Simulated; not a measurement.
Debugging a scan of one input key of Sr2CuO4, space group I4/mmm (Python API).

`sr2cuo4_edit.py`:
```python
"""Keys set on an Input object, for Sr2CuO4."""

import dft as az
from pymatgen.core import Lattice, Structure
from pymatgen.io.ase import AseAtomsAdaptor


def main() -> None:
    pmg_structure = Structure(
        Lattice([[-1.925662, 1.925662, 6.138898], [1.925662, -1.925662, 6.138898], [1.925662, 1.925662, -6.138898]]),
        ["Sr", "Sr", "Cu", "O", "O", "O", "O"],
        [
            [0.359022, 0.359022, 0.0],
            [0.640978, 0.640978, 0.0],
            [0.0, 0.0, 0.0],
            [0.5, 0.0, 0.5],
            [0.155991, 0.155991, 0.0],
            [0.844009, 0.844009, 0.0],
            [0.0, 0.5, 0.5],
        ],
    )
    xtal = az.Crystal.from_ase(AseAtomsAdaptor.get_atoms(pmg_structure))

    setup = (
        xtal.calculation()
        .functional("lda")
        .basis(41 * az.Ry)
        .kpoints(1, 1, 1)  # sampling of the Brillouin zone
        .occupations("cold", width=0.1)  # smearing steadies the SCF of a metal
        .scf(max_iterations=80)
        .band_table()
    )
    typed = setup.input()
    rows = []
    for value in [4, 6, 9]:
        edited = typed.set(az.key.basis.ecutrho_ratio, value)
        summary = az.Session.from_dict(edited).plan().execute().report
        rows.append((value, summary["free_energy_ev"], summary["n_iterations"], len(summary["eigenvalues_ev"][0]) if "eigenvalues_ev" in summary else 0))
    for row in rows:
        print("; ".join(f"{name} = {round(v, 4) if isinstance(v, float) else v}" for name, v in zip(["density ratio", "F eV", "iterations", "bands listed"], row)))


if __name__ == "__main__":
    main()
```

Output of `python sr2cuo4_edit.py`:
```text
density ratio = 4; F eV = -15661.8152; iterations = 29; bands listed = 39
density ratio = 6; F eV = -15661.8152; iterations = 28; bands listed = 39
density ratio = 9; F eV = -15661.8101; iterations = 37; bands listed = 39
```

No error stopped it. What is wrong with the input all the same?

The fault: a single k-point is too coarse for this small cell. Mended:

`sr2cuo4_edit.py`:
```python
"""Keys set on an Input object, for Sr2CuO4."""

import dft as az
from pymatgen.core import Lattice, Structure
from pymatgen.io.ase import AseAtomsAdaptor


def main() -> None:
    pmg_structure = Structure(
        Lattice([[-1.925662, 1.925662, 6.138898], [1.925662, -1.925662, 6.138898], [1.925662, 1.925662, -6.138898]]),
        ["Sr", "Sr", "Cu", "O", "O", "O", "O"],
        [
            [0.359022, 0.359022, 0.0],
            [0.640978, 0.640978, 0.0],
            [0.0, 0.0, 0.0],
            [0.5, 0.0, 0.5],
            [0.155991, 0.155991, 0.0],
            [0.844009, 0.844009, 0.0],
            [0.0, 0.5, 0.5],
        ],
    )
    xtal = az.Crystal.from_ase(AseAtomsAdaptor.get_atoms(pmg_structure))

    setup = (
        xtal.calculation()
        .functional("lda")
        .basis(41 * az.Ry)
        .kpoints(mesh=(8, 8, 8), center="gamma")  # sampling of the Brillouin zone
        .occupations("cold", width=0.1)  # smearing steadies the SCF of a metal
        .scf(max_iterations=80)
        .band_table()
    )
    typed = setup.input()
    rows = []
    for value in [4, 6, 9]:
        edited = typed.set(az.key.basis.ecutrho_ratio, value)
        summary = az.Session.from_dict(edited).plan().execute().report
        rows.append((value, summary["free_energy_ev"], summary["n_iterations"], len(summary["eigenvalues_ev"][0]) if "eigenvalues_ev" in summary else 0))
    for row in rows:
        print("; ".join(f"{name} = {round(v, 4) if isinstance(v, float) else v}" for name, v in zip(["density ratio", "F eV", "iterations", "bands listed"], row)))


if __name__ == "__main__":
    main()
```

With that change:

Output of `python sr2cuo4_edit.py`:
```text
density ratio = 4; F eV = -15668.7511; iterations = 10; bands listed = 39
density ratio = 6; F eV = -15668.751; iterations = 10; bands listed = 39
density ratio = 9; F eV = -15668.7511; iterations = 10; bands listed = 39
```

Reading the output:
- Absolute energies stand on the zero of these potentials, so only differences at equal settings mean something. A total without «per atom» is that of the whole cell that was run.
- The cell holds an odd number of electrons and is run without spin, so a magnetic state may lie lower.
- The mesh is modest for a metal, so energies can be off by several to tens of meV an atom and pressures by half a GPa or more; differences at equal mesh fare better.
- Without a Hubbard U or exact exchange, semilocal functionals often make such 3d compounds metallic or too weakly gapped.
- The structure comes from a database of computed cells and needn't be a stable or known phase.
- Wall time of the script: 42 s on 1 thread of Arm Neoverse V2, with other jobs on the host, peak memory 0.72 GiB.
